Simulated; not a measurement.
# Si: normal modes, part 2 of 2

Aim: for Si, relax the cell and compute the harmonic modes.

DFT r2SCAN, scalar-relativistic, plane waves, PAW.

### Step 4. The undisturbed cell

File input.yaml:

```yaml
crystal:
  lattice:
    - [-1.6588457136, -1.6588457136, 1.276336932]
    - [-1.6588457136, 1.6588457136, 1.276336932]
    - [-3.3176914272, 0.0, -2.5526738641]
  atoms:
    - { symbol: Si, position: [0.5, 0.5, 0.5] }
    - { symbol: Si, position: [0.0, 0.0, 0.0] }
basis:
  ecutwfc: 500
kpoints:
  mp_grid: { grid: [24, 24, 16] }
hamiltonian:
  xc: r2scan
scf:
  occupations: { method: gaussian, width: 0.15 }
output:
  forces: true
  stress: true
  eigenvalues: true
```

Launch:

```
dft run input.yaml --threads 2 --pin off --max-ram 5120MiB --backend cpu --events-out ev --progress --plain --runs-dir out
```

Log (excerpt; [...] marks lines left out):

```text
Warning: RAYON_NUM_THREADS=2 ignored (pool sized by the plan → 2); use --threads N
[...]
Pseudopotentials: kind: paw
Pseudopotential: Si, paw, valence charge 4, recommended cutoff 500 eV (meta_gga), Si.paw
Functional definition: r2SCAN
[...]
Crystal: 2 atoms, lattice volume = 28.097 Å³
Basis set: ecut = 500 eV, 695 PW (Γ), exchange–correlation on 80×80×128 points (64 copies of the dense FFT grid, shifted against one another)
Bands: 8, of which v1, the nominal top of the filled ones, is band 4 counted from 1 (3 counted from 0)
Symmetry: 8 space group operations
Space group: I4/mmm (ITA 139), of the structure as read, at distance tolerance 3.0e-5 Å
k-points: 2414 of 9216
[...]
SCF iter   1: F=—  HF=-1276.777387 eV  |F-HF|=—  |Δ(HF+E_count)|=         —  Δρ=5.86e-3  dr2=9.09e-3  dr2_τ=9.81e-3  ethr=1.77e-3  ⟨swp⟩=5.1  Hψ=153184  notcnv=0
[...]
SCF iter   6: F=-1276.803536 eV  HF=-1276.803536 eV  |F-HF|=7.33e-8  |Δ(HF+E_count)|=   1.66e-6  Δρ=1.00e-5  dr2=2.24e-8  dr2_τ=2.39e-10  ethr=1.25e-9  ⟨swp⟩=6.9  Hψ=106741  notcnv=0
[...]
SCF converged after 6 iterations
Free energy (F): -1276.803536 eV
[...]
E sigma→0 (E₀):  -1276.799567 eV
Entropy (-TS):   -0.007938 eV (-3.969 meV/atom)
Fermi energy:    11.126284 eV
[...]
--- Forces (eV/Å), atoms counted from 1 ---
  atom   1  Si     0.00000000    -0.00000000    -0.00000000
  atom   2  Si     0.00000000     0.00000000    -0.00000000
[...]
--- Stress (GPa, compression-positive) ---
       -0.239119       0.000000      -0.191867
        0.000000      -0.041694      -0.000000
       -0.191867      -0.000000       0.571529
  P = ⅓ Tr σ = 0.0969 GPa (0.969 kbar)
--- Band table (eV; the first three rows and the last of 2414) ---
  k-point 0: bands = ["-4.4850", "4.3367", "5.1588", "16.1458", "17.4333", "17.8174", "20.4388", "21.0270"]
[...]
```

It took 27 s on 2 threads of Arm Neoverse V2, shared host; peak memory 1 GiB.

The cell is repeated 2 times, 2 atoms in all. The reference gives a free energy of -1276.8035 eV, pressure 0.10 GPa, largest force 0.000 eV/Å and gap on the mesh none (metal).

### Step 5. Zone-centre phonons by finite displacements

input.yaml, as its differences from that of step 4:

```diff
@@ -17,4 +17,8 @@
 output:
-  forces: true
-  stress: true
   eigenvalues: true
+phonons:
+  method: fd
+  supercell: [1, 1, 1]
+  amplitude: 0.02
+  eigenvectors: true
+  dielectric: false
```

Launch:

```
dft run input.yaml --threads 2 --pin off --max-ram 5120MiB --backend cpu --events-out ev --progress --plain --runs-dir out
```

Log (excerpt; [...] marks lines left out):

```text
Warning: RAYON_NUM_THREADS=2 ignored (pool sized by the plan → 2); use --threads N
[...]
[... 3 set-up lines as earlier in the session ...]
[...]
Crystal: 2 atoms, lattice volume = 28.097 Å³
Basis set: ecut = 500 eV, 695 PW (Γ), exchange–correlation on 100×100×160 points (125 copies of the dense FFT grid, shifted against one another)
Bands: 8, of which v1, the nominal top of the filled ones, is band 4 counted from 1 (3 counted from 0)
[... 1 set-up line as earlier in the session ...]
k-points: 2414 of 9216
[...]
SCF iter   1: F=—  HF=-1276.777387 eV  |F-HF|=—  |Δ(HF+E_count)|=         —  Δρ=5.86e-3  dr2=9.09e-3  dr2_τ=9.81e-3  ethr=1.77e-3  ⟨swp⟩=5.1  Hψ=153184  notcnv=0
[...]
Fermi energy:    11.126256 eV
[...]
--- Forces (eV/Å), atoms counted from 1 ---
  atom   1  Si     0.00000000    -0.00000000     0.00000000
  atom   2  Si     0.00000000     0.00000000     0.00000000
[...]
--- Band table (eV; the first three rows and the last of 2414) ---
  k-point 0: bands = ["-4.4852", "4.3366", "5.1587", "16.1459", "17.4333", "17.8172", "20.4389", "21.0269"]
[...]
--- Phonons: 2 displaced members + reference (amplitude 0.02 Å, Σ member SCF iterations 12) ---
  symmetry images taken by strict's conditions (phonons.symmetry_images: auto; settled by no image being taken that strict refuses)
  ASR residual: 2.166e-5 → 0.000e0 eV/Å²; symmetrization residual: 3.589e-4 eV/Å²
  largest component of a force at the reference: 2.0e-31 eV/Å
  ASR residual per site (eV/Å²): 2.17e-5 2.17e-5
  Γ frequencies (cm⁻¹): 0.00 0.00 0.00 82.25 94.90 320.20
  density of states and harmonic sums: on the 24×24×15 q-mesh, interpolated from the force constants of a 1×1×1 supercell (no non-analytic term)
  largest difference from the sums on the solved wave vectors: F 7.64e-1 eV, S 1.02e-3 and C_V 2.56e-4 eV/K
[...]
```

It took 2.8 min on 2 threads of Arm Neoverse V2, shared host; peak memory 2.5 GiB.

The modes, lowest first (cm⁻¹, without the LO–TO term): 1: 0, 2: 0, 3: 0, 4: 82, 5: 95, 6: 320. The cell doubles the primitive one, so its zone centre also holds the primitive cell's point q = (0, 1/2, 0). Three modes near zero are the rigid translations.

### Step 6. Outcome

The summary covers parts 1 to 2. Changes of volume or cell count from the first structure of part 1.

| quantity | value |
| --- | --- |
| relaxed cell (conventional) | a = 3.318 Å, b = 3.318 Å, c = 2.553 Å, α = 90.00°, β = 90.00°, γ = 90.00° |
| space group (0.01 Å) | I4/mmm (No. 139) |
| volume | 14.05 Å³/atom |
| modes | 6 from 0 to 320 cm⁻¹ |

The volume hardly moved (+0.5 %). The cell is stable against its own zone-centre modes, which says nothing of other wave vectors.
